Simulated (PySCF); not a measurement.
# From one method to the next for RaS, part 2 of 3

PySCF 2.14.0; each run moves one setting of the base script, with the edits that it forces.

**5. Bhandhlyp (UKS)**

Edit 3 changes functional: none (Hartree–Fock) → bhandhlyp; SCF type: UHF → UKS; step after the SCF: tda → analyze.

input.py

```python
from pyscf import gto, dft

mol = gto.M(
    atom='Ra 0 0 0; S 0 0 2.655',
    basis='jorge-dzp-dkh',
    charge=0,
    spin=0,
    verbose=4,
)
mf = dft.UKS(mol, xc='bhandhlyp')
mf = mf.sfx2c1e()
mf.kernel()
mf.analyze()
print('orbital energies (hartree):', [e[max(0, n-3):n+3].round(4) for e, n in zip(mf.mo_energy, mol.nelec)])
```

The run is started by

```console
> OMP_NUM_THREADS=1 python input.py
```

What it wrote:

```text
PySCF version 2.14.0

[INPUT] verbose = 4
[INPUT] num. atoms = 2
[INPUT] num. electrons = 104
[INPUT] charge = 0
[INPUT] spin (= nelec alpha-beta = 2S) = 0
[INPUT] symmetry False subgroup None
[INPUT] Mole.unit = angstrom
[INPUT] Symbol           X                Y                Z      unit          X                Y                Z       unit  Magmom
[INPUT]  1 Ra     0.000000000000   0.000000000000   0.000000000000 AA    0.000000000000   0.000000000000   0.000000000000 Bohr   0.0
[INPUT]  2 S      0.000000000000   0.000000000000   2.655000000000 AA    0.000000000000   0.000000000000   5.017222860720 Bohr   0.0

nuclear repulsion = 280.633338220475
number of shells = 32
number of NR pGTOs = 187
number of NR cGTOs = 78
basis = jorge-dzp-dkh
ecp = {}

******** <class 'pyscf.x2c.sfx2c1e.sfX2C1eUKS'> ********
method = sfX2C1eUKS
initial guess = minao
damping factor = 0
level_shift factor = 0
DIIS = <class 'pyscf.scf.diis.CDIIS'>
diis_start_cycle = 1
diis_space = 8
diis_damp = 0
SCF conv_tol = 1e-09
SCF conv_tol_grad = None
SCF max_cycles = 50
direct_scf = True
direct_scf_tol = 1e-13
number electrons alpha = 52  beta = 52
XC library pyscf.dft.libxc version 7.0.0
    S. Lehtola, C. Steigemann, M. J.T. Oliveira, and M. A.L. Marques.,  SoftwareX 7, 1–5 (2018)
XC functionals = bhandhlyp
    A. D. Becke.,  J. Chem. Phys. 98, 1372 (1993)
    Defined through Gaussian implementation.
radial grids:
    Treutler-Ahlrichs [JCP 102, 346 (1995); DOI:10.1063/1.469408] (M4) radial grids

becke partition: Becke, JCP 88, 2547 (1988); DOI:10.1063/1.454033
pruning grids: <function nwchem_prune>
grids dens level: 3
symmetrized grids: False
atomic radii adjust function: <function treutler_atomic_radii_adjust>
small_rho_cutoff = 0

******** <class 'pyscf.x2c.sfx2c1e.SpinFreeX2CHelper'> ********
approx = 1e
xuncontract = 1
Set gradient conv threshold to 3.16228e-05
tot grids = 43864
init E= -25361.4137685192
[... the frontier-level lines of each cycle are left out ...]
cycle= 1 E= -25367.1644077219  delta_E= -5.75  |g|= 0.521  |ddm|= 3.27
cycle= 2 E= -25366.1521514148  delta_E= 1.01  |g|= 1.11  |ddm|=  3.7
cycle= 3 E= -25367.3238946815  delta_E= -1.17  |g|= 0.139  |ddm|= 3.47
cycle= 4 E= -25367.3423866134  delta_E= -0.0185  |g|= 0.0363  |ddm|= 0.58
cycle= 5 E= -25367.3433001532  delta_E= -0.000914  |g|= 0.00746  |ddm|= 0.11
cycle= 6 E= -25367.3433395561  delta_E= -3.94e-05  |g|= 0.00167  |ddm|= 0.0161
cycle= 7 E= -25367.3433426639  delta_E= -3.11e-06  |g|= 0.000615  |ddm|= 0.00577
cycle= 8 E= -25367.3433431782  delta_E= -5.14e-07  |g|= 0.000197  |ddm|= 0.00237
cycle= 9 E= -25367.3433432855  delta_E= -1.07e-07  |g|= 7.01e-05  |ddm|= 0.00182
cycle= 10 E= -25367.3433433342  delta_E= -4.87e-08  |g|= 4.01e-05  |ddm|= 0.00165
cycle= 11 E= -25367.3433433729  delta_E= -3.87e-08  |g|= 2.99e-05  |ddm|= 0.00207
cycle= 12 E= -25367.3433433892  delta_E= -1.63e-08  |g|= 1.18e-05  |ddm|= 0.00151
cycle= 13 E= -25367.3433433937  delta_E= -4.5e-09  |g|= 1.13e-06  |ddm|= 0.00124
cycle= 14 E= -25367.3433433936  delta_E= 1.82e-11  |g|= 2.13e-07  |ddm|= 7.23e-05
Extra cycle  E= -25367.3433433937  delta_E= -1.82e-11  |g|= 9.28e-08  |ddm|= 2.2e-06
converged SCF energy = -25367.3433433937  <S^2> = 4.5830006e-12  2S+1 = 1
**** SCF Summaries ****
Total Energy =                      -25367.343343393658870
Nuclear Repulsion Energy =             280.633338220474627
One-electron Energy =               -35053.333147479206673
Two-electron Energy =                 9405.356465865070277
Two-electron Coulomb Energy =         9877.879035682180984
DFT Exchange-Correlation Energy =     -472.522569817111503
**** MO energy ****
                             alpha | beta                alpha | beta
MO #1   energy= -3830.22052165029  | -3830.22052164966  occ= 1 | 1
MO #2   energy= -706.801169795687  | -706.801169795332  occ= 1 | 1
MO #3   energy= -600.573900074224  | -600.573900074417  occ= 1 | 1
MO #4   energy= -600.573677053817  | -600.573677053665  occ= 1 | 1
MO #5   energy= -600.57367705381   | -600.573677053658  occ= 1 | 1
MO #6   energy= -177.192473783457  | -177.192473782964  occ= 1 | 1
MO #7   energy= -146.504133291188  | -146.504133291328  occ= 1 | 1
MO #8   energy= -146.503263647587  | -146.503263647327  occ= 1 | 1
MO #9   energy= -146.503263647567  | -146.503263647306  occ= 1 | 1
MO #10  energy= -116.890364179802  | -116.890364180101  occ= 1 | 1
MO #11  energy= -116.890209612836  | -116.890209612811  occ= 1 | 1
MO #12  energy= -116.890209612818  | -116.890209612792  occ= 1 | 1
MO #13  energy= -116.889858752664  | -116.889858752484  occ= 1 | 1
MO #14  energy= -116.889858752586  | -116.889858752406  occ= 1 | 1
MO #15  energy= -90.1452452296953  | -90.1452452367021  occ= 1 | 1
MO #16  energy= -44.3190188595067  | -44.3190188588028  occ= 1 | 1
MO #17  energy= -34.1013497197411  | -34.1013497201574  occ= 1 | 1
MO #18  energy= -34.10111185686    | -34.1011118564348  occ= 1 | 1
MO #19  energy= -34.1011118568208  | -34.1011118563944  occ= 1 | 1
MO #20  energy= -22.5181394616605  | -22.518139462293   occ= 1 | 1
MO #21  energy= -22.5177655279252  | -22.5177655278775  occ= 1 | 1
MO #22  energy= -22.5177655278962  | -22.5177655278487  occ= 1 | 1
MO #23  energy= -22.517590800823   | -22.5175908004769  occ= 1 | 1
MO #24  energy= -22.5175907646578  | -22.5175907643113  occ= 1 | 1
MO #25  energy= -10.7750442843034  | -10.7750442845461  occ= 1 | 1
MO #26  energy= -10.7750357200834  | -10.7750357201911  occ= 1 | 1
MO #27  energy= -10.7750357200564  | -10.7750357201643  occ= 1 | 1
MO #28  energy= -10.7750198853093  | -10.7750198851194  occ= 1 | 1
MO #29  energy= -10.7750196311392  | -10.7750196309494  occ= 1 | 1
MO #30  energy= -10.7750116285113  | -10.7750116281862  occ= 1 | 1
MO #31  energy= -10.7750116284911  | -10.7750116281659  occ= 1 | 1
MO #32  energy= -9.25303907622597  | -9.25303907543636  occ= 1 | 1
MO #33  energy= -8.18403182082819  | -8.18403182700811  occ= 1 | 1
MO #34  energy= -6.41221355600631  | -6.41221355510158  occ= 1 | 1
MO #35  energy= -6.41221355582227  | -6.41221355491766  occ= 1 | 1
MO #36  energy= -6.40819299327029  | -6.40819299482001  occ= 1 | 1
MO #37  energy= -5.99232802737163  | -5.9923280627014   occ= 1 | 1
MO #38  energy= -5.99103960696794  | -5.99103960706636  occ= 1 | 1
MO #39  energy= -5.99103960695064  | -5.99103960704895  occ= 1 | 1
MO #40  energy= -2.73313219182478  | -2.73313219015832  occ= 1 | 1
MO #41  energy= -2.73313190253401  | -2.73313190086725  occ= 1 | 1
MO #42  energy= -2.72892477572332  | -2.72892477492253  occ= 1 | 1
MO #43  energy= -2.72892477571578  | -2.72892477491501  occ= 1 | 1
MO #44  energy= -2.72782830740717  | -2.72782830910848  occ= 1 | 1
MO #45  energy= -1.34394208875025  | -1.3439420866247   occ= 1 | 1
MO #46  energy= -0.731787117363352 | -0.731787155981366 occ= 1 | 1
MO #47  energy= -0.723243173248163 | -0.723243175537175 occ= 1 | 1
MO #48  energy= -0.723243173214802 | -0.723243175503685 occ= 1 | 1
MO #49  energy= -0.561856922029524 | -0.561856976567073 occ= 1 | 1
MO #50  energy= -0.164928748761891 | -0.164928747895311 occ= 1 | 1
MO #51  energy= -0.164928748735539 | -0.164928747869294 occ= 1 | 1
MO #52  energy= -0.162398820878676 | -0.162399015279825 occ= 1 | 1
MO #53  energy= -0.0443395041024743 | -0.0443395569735223 occ= 0 | 0
MO #54  energy= 0.0821403342833506 | 0.0821403289010819 occ= 0 | 0
MO #55  energy= 0.0821404289040683 | 0.0821404235245275 occ= 0 | 0
MO #56  energy= 0.120636513210427  | 0.12063651766215   occ= 0 | 0
MO #57  energy= 0.120636513222855  | 0.120636517673832  occ= 0 | 0
MO #58  energy= 0.143553574494561  | 0.143553555842749  occ= 0 | 0
MO #59  energy= 0.404388301292965  | 0.404388306494313  occ= 0 | 0
MO #60  energy= 0.480985323584016  | 0.480985343197846  occ= 0 | 0
MO #61  energy= 0.480985323614121  | 0.480985343227871  occ= 0 | 0
MO #62  energy= 0.56432004729356   | 0.5643200103921    occ= 0 | 0
MO #63  energy= 0.614452645436237  | 0.614452635623074  occ= 0 | 0
MO #64  energy= 0.6144526454589    | 0.614452635646241  occ= 0 | 0
MO #65  energy= 0.645808189613787  | 0.64580813144685   occ= 0 | 0
MO #66  energy= 0.722593687334765  | 0.722593649156494  occ= 0 | 0
MO #67  energy= 0.849291736826152  | 0.849291743322706  occ= 0 | 0
MO #68  energy= 0.849293500078176  | 0.849293506574265  occ= 0 | 0
MO #69  energy= 0.883831390051025  | 0.883831329648884  occ= 0 | 0
MO #70  energy= 0.883831390057224  | 0.883831329654999  occ= 0 | 0
MO #71  energy= 1.16994782481166   | 1.16994778661228   occ= 0 | 0
MO #72  energy= 3.05142247715875   | 3.05142247676808   occ= 0 | 0
MO #73  energy= 3.05142247716599   | 3.05142247677618   occ= 0 | 0
MO #74  energy= 3.0758021925548    | 3.07580213693624   occ= 0 | 0
MO #75  energy= 23.284231331043    | 23.2842313215037   occ= 0 | 0
MO #76  energy= 147.024981020315   | 147.024981014231   occ= 0 | 0
MO #77  energy= 733.872796885802   | 733.87279688391    occ= 0 | 0
MO #78  energy= 3254.85613529965   | 3254.85613530082   occ= 0 | 0

To work with the spin densities directly, `use mulliken_meta_spin()` only printing them here.

 ** Mulliken spin pop alpha/beta on meta-lowdin orthogonal AOs **
 ** Mulliken Spin Density (per AO)  **
spin_pop of  0 Ra 1s       -0.00000
spin_pop of  0 Ra 2s       -0.00000
spin_pop of  0 Ra 3s       -0.00000
spin_pop of  0 Ra 4s       -0.00000
spin_pop of  0 Ra 5s       -0.00000
spin_pop of  0 Ra 6s        0.00000
spin_pop of  0 Ra 7s        0.00000
spin_pop of  0 Ra 8s       -0.00000
spin_pop of  0 Ra 9s       -0.00000
spin_pop of  0 Ra 2px       0.00000
spin_pop of  0 Ra 2py       0.00000
spin_pop of  0 Ra 2pz      -0.00000
spin_pop of  0 Ra 3px       0.00000
spin_pop of  0 Ra 3py       0.00000
spin_pop of  0 Ra 3pz      -0.00000
spin_pop of  0 Ra 4px      -0.00000
spin_pop of  0 Ra 4py      -0.00000
spin_pop of  0 Ra 4pz      -0.00000
spin_pop of  0 Ra 5px      -0.00000
spin_pop of  0 Ra 5py      -0.00000
spin_pop of  0 Ra 5pz      -0.00000
spin_pop of  0 Ra 6px      -0.00000
spin_pop of  0 Ra 6py      -0.00000
spin_pop of  0 Ra 6pz      -0.00000
spin_pop of  0 Ra 7px       0.00000
spin_pop of  0 Ra 7py       0.00000
spin_pop of  0 Ra 7pz       0.00000
spin_pop of  0 Ra 3dxy      0.00000
spin_pop of  0 Ra 3dyz     -0.00000
spin_pop of  0 Ra 3dz^2    -0.00000
spin_pop of  0 Ra 3dxz     -0.00000
spin_pop of  0 Ra 3dx2-y2   -0.00000
spin_pop of  0 Ra 4dxy      0.00000
spin_pop of  0 Ra 4dyz      0.00000
spin_pop of  0 Ra 4dz^2    -0.00000
spin_pop of  0 Ra 4dxz      0.00000
spin_pop of  0 Ra 4dx2-y2    0.00000
spin_pop of  0 Ra 5dxy      0.00000
spin_pop of  0 Ra 5dyz      0.00000
spin_pop of  0 Ra 5dz^2    -0.00000
spin_pop of  0 Ra 5dxz      0.00000
spin_pop of  0 Ra 5dx2-y2    0.00000
spin_pop of  0 Ra 6dxy     -0.00000
spin_pop of  0 Ra 6dyz     -0.00000
spin_pop of  0 Ra 6dz^2    -0.00000
spin_pop of  0 Ra 6dxz     -0.00000
spin_pop of  0 Ra 6dx2-y2   -0.00000
spin_pop of  0 Ra 4f-3     -0.00000
spin_pop of  0 Ra 4f-2      0.00000
spin_pop of  0 Ra 4f-1      0.00000
spin_pop of  0 Ra 4f+0     -0.00000
spin_pop of  0 Ra 4f+1     -0.00000
spin_pop of  0 Ra 4f+2      0.00000
spin_pop of  0 Ra 4f+3      0.00000
spin_pop of  1 S 1s        0.00000
spin_pop of  1 S 2s       -0.00000
spin_pop of  1 S 3s        0.00000
spin_pop of  1 S 4s        0.00000
spin_pop of  1 S 5s        0.00000
spin_pop of  1 S 6s        0.00000
spin_pop of  1 S 7s        0.00000
spin_pop of  1 S 2px       0.00000
spin_pop of  1 S 2py       0.00000
spin_pop of  1 S 2pz      -0.00000
spin_pop of  1 S 3px       0.00000
spin_pop of  1 S 3py       0.00000
spin_pop of  1 S 3pz      -0.00000
spin_pop of  1 S 4px      -0.00000
spin_pop of  1 S 4py      -0.00000
spin_pop of  1 S 4pz       0.00000
spin_pop of  1 S 5px      -0.00000
spin_pop of  1 S 5py      -0.00000
spin_pop of  1 S 5pz      -0.00000
spin_pop of  1 S 3dxy      0.00000
spin_pop of  1 S 3dyz     -0.00000
spin_pop of  1 S 3dz^2    -0.00000
spin_pop of  1 S 3dxz     -0.00000
spin_pop of  1 S 3dx2-y2    0.00000
 ** Mulliken Spin Density (per atom)  **
spin density of  0 Ra =      0.00000
spin density of  1 S =     -0.00000
 ** Mulliken pop alpha/beta on meta-lowdin orthogonal AOs **
 ** Mulliken pop       alpha | beta **
pop of  0 Ra 1s        1.00000 | 1.00000
pop of  0 Ra 2s        0.99996 | 0.99996
pop of  0 Ra 3s        0.99998 | 0.99998
pop of  0 Ra 4s        0.99999 | 0.99999
pop of  0 Ra 5s        0.99962 | 0.99962
pop of  0 Ra 6s        0.99907 | 0.99907
pop of  0 Ra 7s        0.14583 | 0.14583
pop of  0 Ra 8s        0.00035 | 0.00035
pop of  0 Ra 9s        0.00027 | 0.00027
pop of  0 Ra 2px       1.00000 | 1.00000
pop of  0 Ra 2py       1.00000 | 1.00000
pop of  0 Ra 2pz       1.00000 | 1.00000
pop of  0 Ra 3px       1.00000 | 1.00000
pop of  0 Ra 3py       1.00000 | 1.00000
pop of  0 Ra 3pz       1.00000 | 1.00000
pop of  0 Ra 4px       1.00000 | 1.00000
pop of  0 Ra 4py       1.00000 | 1.00000
pop of  0 Ra 4pz       0.99999 | 0.99999
pop of  0 Ra 5px       1.00000 | 1.00000
pop of  0 Ra 5py       1.00000 | 1.00000
pop of  0 Ra 5pz       0.99999 | 0.99999
pop of  0 Ra 6px       0.99902 | 0.99902
pop of  0 Ra 6py       0.99902 | 0.99902
pop of  0 Ra 6pz       0.99609 | 0.99609
pop of  0 Ra 7px       0.00044 | 0.00044
pop of  0 Ra 7py       0.00044 | 0.00044
pop of  0 Ra 7pz       0.00199 | 0.00199
pop of  0 Ra 3dxy      1.00000 | 1.00000
pop of  0 Ra 3dyz      1.00000 | 1.00000
pop of  0 Ra 3dz^2     1.00000 | 1.00000
pop of  0 Ra 3dxz      1.00000 | 1.00000
pop of  0 Ra 3dx2-y2    1.00000 | 1.00000
pop of  0 Ra 4dxy      1.00000 | 1.00000
pop of  0 Ra 4dyz      0.99999 | 0.99999
pop of  0 Ra 4dz^2     0.99998 | 0.99998
pop of  0 Ra 4dxz      0.99999 | 0.99999
pop of  0 Ra 4dx2-y2    1.00000 | 1.00000
pop of  0 Ra 5dxy      0.99999 | 0.99999
pop of  0 Ra 5dyz      0.99996 | 0.99996
pop of  0 Ra 5dz^2     0.99992 | 0.99992
pop of  0 Ra 5dxz      0.99996 | 0.99996
pop of  0 Ra 5dx2-y2    0.99999 | 0.99999
pop of  0 Ra 6dxy      0.00001 | 0.00001
pop of  0 Ra 6dyz      0.05631 | 0.05631
pop of  0 Ra 6dz^2     0.05301 | 0.05302
pop of  0 Ra 6dxz      0.05631 | 0.05631
pop of  0 Ra 6dx2-y2    0.00001 | 0.00001
pop of  0 Ra 4f-3      1.00000 | 1.00000
pop of  0 Ra 4f-2      1.00000 | 1.00000
pop of  0 Ra 4f-1      1.00000 | 1.00000
pop of  0 Ra 4f+0      1.00000 | 1.00000
pop of  0 Ra 4f+1      1.00000 | 1.00000
pop of  0 Ra 4f+2      1.00000 | 1.00000
pop of  0 Ra 4f+3      1.00000 | 1.00000
pop of  1 S 1s        1.00000 | 1.00000
pop of  1 S 2s        0.99997 | 0.99997
pop of  1 S 3s        0.97104 | 0.97104
pop of  1 S 4s        0.00075 | 0.00075
pop of  1 S 5s        0.00004 | 0.00004
pop of  1 S 6s        0.00015 | 0.00015
pop of  1 S 7s        0.00001 | 0.00001
pop of  1 S 2px       0.99998 | 0.99998
pop of  1 S 2py       0.99998 | 0.99998
pop of  1 S 2pz       0.99998 | 0.99998
pop of  1 S 3px       0.93038 | 0.93038
pop of  1 S 3py       0.93038 | 0.93038
pop of  1 S 3pz       0.82639 | 0.82639
pop of  1 S 4px       0.01078 | 0.01078
pop of  1 S 4py       0.01078 | 0.01078
pop of  1 S 4pz       0.00281 | 0.00281
pop of  1 S 5px       0.00038 | 0.00038
pop of  1 S 5py       0.00038 | 0.00038
pop of  1 S 5pz       0.00049 | 0.00049
pop of  1 S 3dxy      0.00000 | 0.00000
pop of  1 S 3dyz      0.00275 | 0.00275
pop of  1 S 3dz^2     0.00235 | 0.00235
pop of  1 S 3dxz      0.00275 | 0.00275
pop of  1 S 3dx2-y2    0.00000 | 0.00000
In total            52.00000 | 52.00000
 ** Mulliken atomic charges   ( Nelec_alpha | Nelec_beta ) **
charge of  0Ra =      1.38499  (    43.30750     43.30750 )
charge of  1S =     -1.38499  (     8.69250      8.69250 )
Dipole moment(X, Y, Z, Debye):  0.00000,  0.00000, -13.11138
orbital energies (hartree): [array([-0.1649, -0.1649, -0.1624, -0.0443,  0.0821,  0.0821]), array([-0.1649, -0.1649, -0.1624, -0.0443,  0.0821,  0.0821])]
```

Wall time 6.2 s (1 thread of Arm Neoverse V1, shared host).

Result: E(SCF) = -25367.343343 Eh, 14 cycles, μ = 13.11 D.

(Continued in part 3 of 3.)
